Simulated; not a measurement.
# C₂H₆GeO₂: a spread of methods and bases

Aim: run C₂H₆GeO₂ under a spread of inputs, and see what each costs and gives.

Program: an electronic-structure code, Gaussian basis. Level of theory: the settings change from run to run. These are calculated values, not measurements.

## 1. The geometry

The structure was relaxed beforehand with PBE0-D4 in a triple-zeta def2 set.

SMILES `CC(=O)[O][GeH3]`, 11 atoms, charge 0, spin multiplicity 1.

Atoms are counted from 1 here; the program's logs count them from 0.

Bond lengths: C1–C2 1.497 Å, C1–H6 1.087 Å, C1–H7 1.092 Å, C1–H8 1.092 Å, C2–O3 1.209 Å, C2–O4 1.328 Å, O4–Ge5 1.834 Å, Ge5–H9 1.529 Å, Ge5–H10 1.534 Å, Ge5–H11 1.529 Å. Angles: C2–C1–H6 110.0°, C2–C1–H7 109.6°, C2–C1–H8 109.6°, H6–C1–H7 110.2°, H6–C1–H8 110.2°, H7–C1–H8 107.2°, C1–C2–O3 124.8°, C1–C2–O4 113.2°, O3–C2–O4 122.1°, C2–O4–Ge5 112.9°, O4–Ge5–H9 109.1°, O4–Ge5–H10 100.1°, O4–Ge5–H11 109.1°, H9–Ge5–H10 111.9°, H9–Ge5–H11 113.7°, H10–Ge5–H11 111.9°.

## 2. RPA/def2-TZVPP

Set apart from the defaults: finite nuclei, correlated electrons set to all.

The input, in.yaml:

```yaml
crystal:
  periodic: [false, false, false]
  atoms:
    - {symbol: C, position_ang: [-0.090474, -1.581416, 1.218867]}
    - {symbol: C, position_ang: [-0.290492, -0.567804, 0.135392]}
    - {symbol: O, position_ang: [-1.119195, -0.649998, -0.741095]}
    - {symbol: O, position_ang: [0.544505, 0.461457, 0.221681]}
    - {symbol: Ge, position_ang: [0.290166, 1.698243, -1.108113]}
    - {symbol: H, position_ang: [-0.791466, -2.402637, 1.093689]}
    - {symbol: H, position_ang: [0.935457, -1.952940, 1.189061]}
    - {symbol: H, position_ang: [-0.234364, -1.109004, 2.192449]}
    - {symbol: H, position_ang: [-1.116612, 2.283817, -0.984674]}
    - {symbol: H, position_ang: [1.370938, 2.720601, -0.735552]}
    - {symbol: H, position_ang: [0.566739, 1.042679, -2.461205]}
basis:
  gaussian: {orbitals: def2-TZVPP, nuclear_model: gaussian}
hamiltonian: {xc: {name: PBE}}
correlation: {method: rpa, electrons: all}
```

Started as:

```bash
dft run in.yaml --threads 4 --pin off --events-out ev --progress --plain --max-ram 10444MiB
```

Log:

```text
Functional definition: PBE
  name "PBE"
  cite "Perdew, Burke & Ernzerhof, Phys. Rev. Lett. 77, 3865 (1996) doi:10.1103/PhysRevLett.77.3865"
  parent pbe
  parameter kappa = 0.804
  parameter beta = 0.06672455060314922
  exchange = pbe_x(kappa = kappa, mu = beta*pi^2/3)
  correlation = pbe_c(beta = beta)
1571 factors; integrals over basis functions are off by at most 1.0e-3 eV
mean field evaluation 1: about -62760.0559 eV, gradient 8.1e1 eV
mean field evaluation 2: about -62760.0499 eV, gradient 8.1e1 eV
mean field evaluation 4: about -62768.4204 eV, gradient 3.8e1 eV
mean field evaluation 8: about -62771.5808 eV, gradient 1.1e0 eV
mean field evaluation 16: about -62771.5819 eV, gradient 1.2e-4 eV
mean field -62771.58190559 eV, -2306.8130869242 hartree, gradient 3.1e-6 eV, S^2 0.000000; 1 other end points of the search recorded, 0 dependent functions left out
reference -62705.05857833 eV, -2304.3683997384 hartree; 33, 33 occupied and 223, 223 virtual orbitals, 1571 factors
Total energy: -62758.89581779 eV, -2306.3468817963 hartree
```

It took 8.5 s on 4 threads of Arm Neoverse V1, shared host; peak memory 0.73 GiB.

## 3. rPW86-PBE/STO-3G

Set apart from the defaults: atoms shaken by 0.03 Å, density fitting with def2-universal-jkfit, finite nuclei, a point charge of 2.00 e beside it, D3(BJ) dispersion, high accuracy.

The input, in.yaml:

```yaml
crystal:
  periodic: [false, false, false]
  atoms:
    - {symbol: C, position_ang: [-0.102120, -1.602235, 1.202166]}
    - {symbol: C, position_ang: [-0.296721, -0.596516, 0.173175]}
    - {symbol: O, position_ang: [-1.071347, -0.586347, -0.724643]}
    - {symbol: O, position_ang: [0.494144, 0.406706, 0.229406]}
    - {symbol: Ge, position_ang: [0.324664, 1.724617, -1.109983]}
    - {symbol: H, position_ang: [-0.797993, -2.390630, 1.095446]}
    - {symbol: H, position_ang: [0.936712, -1.975962, 1.213111]}
    - {symbol: H, position_ang: [-0.246086, -1.138485, 2.182203]}
    - {symbol: H, position_ang: [-1.172838, 2.277928, -1.040736]}
    - {symbol: H, position_ang: [1.355408, 2.730533, -0.728095]}
    - {symbol: H, position_ang: [0.499822, 1.082835, -2.429118]}
basis:
  gaussian: {orbitals: STO-3G, fitting: {mean_field: def2-universal-jkfit}, nuclear_model: gaussian, point_charges: [{charge: 2.00, position_ang: [5.619, -0.743, 0.908]}]}
hamiltonian: {xc: {name: rPW86-PBE}, dispersion: d3bj}
accuracy: high
output: {forces: true}
```

Launched as before.

Log (excerpt; [...] marks lines left out):

```text
Functional definition: rPW86-PBE
  name "rPW86-PBE"
  cite "Murray, Lee & Langreth, J. Chem. Theory Comput. 5, 2754 (2009) doi:10.1021/ct900365q"
  cite "Perdew, Burke & Ernzerhof, Phys. Rev. Lett. 77, 3865 (1996) doi:10.1103/PhysRevLett.77.3865"
  parent pbe
[...]
678 factors; integrals over basis functions are off by at most 1.6e-2 eV
[...]
mean field -62081.30103261 eV, -2281.4457327311 hartree, gradient 2.6e-8 eV, S^2 0.000000; 0 other end points of the search recorded, 0 dependent functions left out
[...]
reference -62081.30104304 eV, -2281.4457331145 hartree; 33, 33 occupied and 11, 11 virtual orbitals, 678 factors
Total energy: -62081.50967523 eV, -2281.4534002060 hartree
Atom 0 at    -0.102120    -1.602235     1.202166 Å, force     2.052136    -0.830448     3.077286 eV/Å
Atom 1 at    -0.296721    -0.596516     0.173175 Å, force     0.231505    -1.774362     1.504597 eV/Å
Atom 2 at    -1.071347    -0.586347    -0.724643 Å, force    -7.590324    -1.414045    -7.488905 eV/Å
Atom 3 at     0.494144     0.406706     0.229406 Å, force     7.557687     7.657060     1.784776 eV/Å
Atom 4 at     0.324664     1.724617    -1.109983 Å, force    -2.211614    -0.177687    -0.260405 eV/Å
Atom 5 at    -0.797993    -2.390630     1.095446 Å, force    -1.224488    -1.708890    -0.233772 eV/Å
Atom 6 at     0.936712    -1.975962     1.213111 Å, force     0.026535    -0.369518    -0.152877 eV/Å
Atom 7 at    -0.246086    -1.138485     2.182203 Å, force    -0.247689     0.095657     0.652268 eV/Å
Atom 8 at    -1.172838     2.277928    -1.040736 Å, force     2.616152    -0.762498    -0.042610 eV/Å
Atom 9 at     1.355408     2.730533    -0.728095 Å, force    -1.190512    -1.416840    -0.242952 eV/Å
Atom 10 at     0.499822     1.082835    -2.429118 Å, force     0.018581     0.696279     1.393542 eV/Å
Dipole moment:     0.053845     0.183464     0.040265 e Å
```

Run time: 4.2 s. Hardware: 4 threads of Arm Neoverse V1, shared host; peak memory 0.32 GiB.

Largest force 10.906 eV/Å, dipole 0.94 D.

## 4. PBE/cc-pVDZ

Options: atoms shaken by 0.08 Å, a grid of angular degree 47, D4 dispersion, relativity set to scalar.

The input, in.yaml:

```yaml
crystal:
  periodic: [false, false, false]
  atoms:
    - {symbol: C, position_ang: [-0.031661, -1.634409, 1.275509]}
    - {symbol: C, position_ang: [-0.345038, -0.480385, 0.141100]}
    - {symbol: O, position_ang: [-1.109686, -0.659110, -0.632817]}
    - {symbol: O, position_ang: [0.648063, 0.404529, 0.177293]}
    - {symbol: Ge, position_ang: [0.331330, 1.703895, -1.062751]}
    - {symbol: H, position_ang: [-0.818920, -2.508487, 1.064839]}
    - {symbol: H, position_ang: [0.928524, -1.972779, 1.161634]}
    - {symbol: H, position_ang: [-0.311090, -1.102327, 2.070037]}
    - {symbol: H, position_ang: [-1.134777, 2.418570, -0.749516]}
    - {symbol: H, position_ang: [1.373284, 2.616369, -0.731560]}
    - {symbol: H, position_ang: [0.565050, 1.008202, -2.479093]}
basis:
  gaussian: {orbitals: cc-pVDZ, final_grid: {core_spheres: 20, valence_spheres: 16, degree: 47}}
hamiltonian: {xc: {name: PBE}, dispersion: d4, pseudopotentials: {relativity: scalar}}
output: {forces: true}
```

The command is unchanged.

Log (excerpt; [...] marks lines left out):

```text
Functional definition: PBE
  name "PBE"
  cite "Perdew, Burke & Ernzerhof, Phys. Rev. Lett. 77, 3865 (1996) doi:10.1103/PhysRevLett.77.3865"
  parent pbe
[...]
1353 factors; their error is unknown
[...]
mean field -63235.58403635 eV, -2323.8648507176 hartree, gradient 2.4e-5 eV, S^2 0.000000; 0 other end points of the search recorded, 0 dependent functions left out
[...]
reference -63235.58407487 eV, -2323.8648521331 hartree; 33, 33 occupied and 80, 80 virtual orbitals, 1353 factors
Total energy: -63235.79697177 eV, -2323.8726759501 hartree
Relativity: scalar
Atom 0 at    -0.031661    -1.634409     1.275509 Å, force    -4.349945    -1.095277    -5.167472 eV/Å
Atom 1 at    -0.345038    -0.480385     0.141100 Å, force     9.748778    -2.928364     9.737564 eV/Å
Atom 2 at    -1.109686    -0.659110    -0.632817 Å, force    -9.766238    -0.663441    -9.529372 eV/Å
Atom 3 at     0.648063     0.404529     0.177293 Å, force     0.286666     0.941461     0.680858 eV/Å
Atom 4 at     0.331330     1.703895    -1.062751 Å, force    -2.574620    -0.316843    -1.591300 eV/Å
Atom 5 at    -0.818920    -2.508487     1.064839 Å, force     1.519343     1.656539     0.466757 eV/Å
Atom 6 at     0.928524    -1.972779     1.161634 Å, force     3.073412    -0.823818     0.104431 eV/Å
Atom 7 at    -0.311090    -1.102327     2.070037 Å, force    -0.702138     1.829028     4.684393 eV/Å
Atom 8 at    -1.134777     2.418570    -0.749516 Å, force     1.241015    -0.760243    -0.461156 eV/Å
Atom 9 at     1.373284     2.616369    -0.731560 Å, force     1.860574     1.660701     0.485041 eV/Å
Atom 10 at     0.565050     1.008202    -2.479093 Å, force    -0.336846     0.500256     0.590257 eV/Å
Dipole moment:     0.140217     0.215989     0.008876 e Å
```

Wall time 2.1 s (4 threads of Arm Neoverse V1, shared host).

Largest force 14.087 eV/Å, dipole 1.24 D.

## 5. rPW86-PBE/def2-mTZVP

Options: charge +1, multiplicity 2, D3(BJ) with three-body dispersion.

The input, in.yaml:

```yaml
crystal:
  periodic: [false, false, false]
  atoms:
    - {symbol: C, position_ang: [-0.090474, -1.581416, 1.218867]}
    - {symbol: C, position_ang: [-0.290492, -0.567804, 0.135392]}
    - {symbol: O, position_ang: [-1.119195, -0.649998, -0.741095]}
    - {symbol: O, position_ang: [0.544505, 0.461457, 0.221681]}
    - {symbol: Ge, position_ang: [0.290166, 1.698243, -1.108113]}
    - {symbol: H, position_ang: [-0.791466, -2.402637, 1.093689]}
    - {symbol: H, position_ang: [0.935457, -1.952940, 1.189061]}
    - {symbol: H, position_ang: [-0.234364, -1.109004, 2.192449]}
    - {symbol: H, position_ang: [-1.116612, 2.283817, -0.984674]}
    - {symbol: H, position_ang: [1.370938, 2.720601, -0.735552]}
    - {symbol: H, position_ang: [0.566739, 1.042679, -2.461205]}
basis:
  gaussian: {orbitals: def2-mTZVP}
total_charge: 1
magnetization: {spin_polarized: true, initial_magnetization: 1}
hamiltonian: {xc: {name: rPW86-PBE}, dispersion: d3bjatm}
```

The command is unchanged.

Log:

```text
Functional definition: rPW86-PBE
  name "rPW86-PBE"
  cite "Murray, Lee & Langreth, J. Chem. Theory Comput. 5, 2754 (2009) doi:10.1021/ct900365q"
  cite "Perdew, Burke & Ernzerhof, Phys. Rev. Lett. 77, 3865 (1996) doi:10.1103/PhysRevLett.77.3865"
  parent pbe
  exchange = rpw86_x
  correlation = pbe_c
1279 factors; their error is unknown
mean field evaluation 1: about -62785.2270 eV, gradient 8.1e1 eV
mean field evaluation 2: about -62449.2028 eV, gradient 2.2e2 eV
mean field evaluation 4: about -62795.4877 eV, gradient 6.2e1 eV
mean field evaluation 8: about -62811.2795 eV, gradient 5.4e0 eV
mean field evaluation 16: about -62811.4687 eV, gradient 2.5e-1 eV
mean field evaluation 32: about -62811.4689 eV, gradient 6.4e-4 eV
mean field evaluation 64: about -62811.4503 eV, gradient 1.2e0 eV
mean field -62811.46894544 eV, -2308.2789086021 hartree, gradient 5.0e-6 eV, S^2 0.752525; 6 other end points of the search recorded, 0 dependent functions left out
reference -62811.46905966 eV, -2308.2789127995 hartree; 33, 32 occupied and 107, 108 virtual orbitals, 1279 factors
Total energy: -62811.67751947 eV, -2308.2865735564 hartree
```

Run time: 14 s. Hardware: 4 threads of Arm Neoverse V1, shared host; peak memory 0.49 GiB.

⟨S²⟩ 0.753.

## 6. CAM-B3LYP/def2-TZVPP

This run has atoms shaken by 0.08 Å, density fitting with def2-universal-jkfit, relativity set to scalar.

The input, in.yaml:

```yaml
crystal:
  periodic: [false, false, false]
  atoms:
    - {symbol: C, position_ang: [-0.056933, -1.716617, 1.211786]}
    - {symbol: C, position_ang: [-0.284811, -0.482280, 0.154726]}
    - {symbol: O, position_ang: [-1.170402, -0.421731, -0.800286]}
    - {symbol: O, position_ang: [0.399053, 0.376987, 0.292378]}
    - {symbol: Ge, position_ang: [0.316023, 1.713463, -0.945353]}
    - {symbol: H, position_ang: [-0.906103, -2.444705, 1.212212]}
    - {symbol: H, position_ang: [0.977960, -1.926442, 1.185236]}
    - {symbol: H, position_ang: [-0.228877, -1.140122, 2.147324]}
    - {symbol: H, position_ang: [-1.113421, 2.266615, -1.031821]}
    - {symbol: H, position_ang: [1.281960, 2.727922, -0.828460]}
    - {symbol: H, position_ang: [0.579313, 1.138087, -2.385036]}
basis:
  gaussian: {orbitals: def2-TZVPP, fitting: {mean_field: def2-universal-jkfit}}
hamiltonian: {xc: {name: CAM-B3LYP}, pseudopotentials: {relativity: scalar}}
output: {forces: true}
```

The command is unchanged.

Log (excerpt; [...] marks lines left out):

```text
Functional definition: CAM-B3LYP
  name "CAM-B3LYP"
  cite "Yanai, Tew & Handy, Chem. Phys. Lett. 393, 51 (2004) doi:10.1016/j.cplett.2004.06.011"
  cite "Iikura, Tsuneda, Yanai & Hirao, J. Chem. Phys. 115, 3540 (2001) doi:10.1063/1.1383587"
  cite "Becke, Phys. Rev. A 38, 3098 (1988) doi:10.1103/PhysRevA.38.3098"
  cite "Lee, Yang & Parr, Phys. Rev. B 37, 785 (1988) doi:10.1103/PhysRevB.37.785"
  cite "Vosko, Wilk & Nusair, Can. J. Phys. 58, 1200 (1980) doi:10.1139/p80-159"
[...]
  # Exact exchange under (alpha + beta erf(omega r))/r, Becke's under what is left of 1/r.
[...]
678 factors; integrals over basis functions are off by at most 1.1e0 eV
678 factors; integrals over basis functions are off by at most 3.7e-6 eV
[...]
mean field -63256.20715425 eV, -2324.6227363216 hartree, gradient 4.4e-5 eV, S^2 0.000000; 0 other end points of the search recorded, 0 dependent functions left out
[...]
Atom 1 at    -0.284811    -0.482280     0.154726 Å, force   -13.323738   -14.441164    -4.530610 eV/Å
Atom 2 at    -1.170402    -0.421731    -0.800286 Å, force     1.979378    -1.420926     2.920712 eV/Å
Atom 3 at     0.399053     0.376987     0.292378 Å, force    12.435230    13.673906     3.506910 eV/Å
Atom 4 at     0.316023     1.713463    -0.945353 Å, force    -2.929409    -1.165548    -3.222947 eV/Å
Atom 5 at    -0.906103    -2.444705     1.212212 Å, force     1.481471     0.167128    -0.590035 eV/Å
Atom 6 at     0.977960    -1.926442     1.185236 Å, force     0.771594    -1.103562    -0.169817 eV/Å
Atom 7 at    -0.228877    -1.140122     2.147324 Å, force     0.315461    -0.482399    -0.221532 eV/Å
Atom 8 at    -1.113421     2.266615    -1.031821 Å, force     0.462104    -0.028284     0.484460 eV/Å
Atom 9 at     1.281960     2.727922    -0.828460 Å, force     1.930708     1.523519     1.182338 eV/Å
Atom 10 at     0.579313     1.138087    -2.385036 Å, force     0.017033    -0.042321     0.964354 eV/Å
Dipole moment:     0.521023     0.306025     0.379582 e Å
```

Run time: 4.6 s. Hardware: 4 threads of Arm Neoverse V1, shared host; peak memory 0.78 GiB.

Largest force 20.164 eV/Å, dipole 3.43 D.

(Continued in part 2 of 2.)
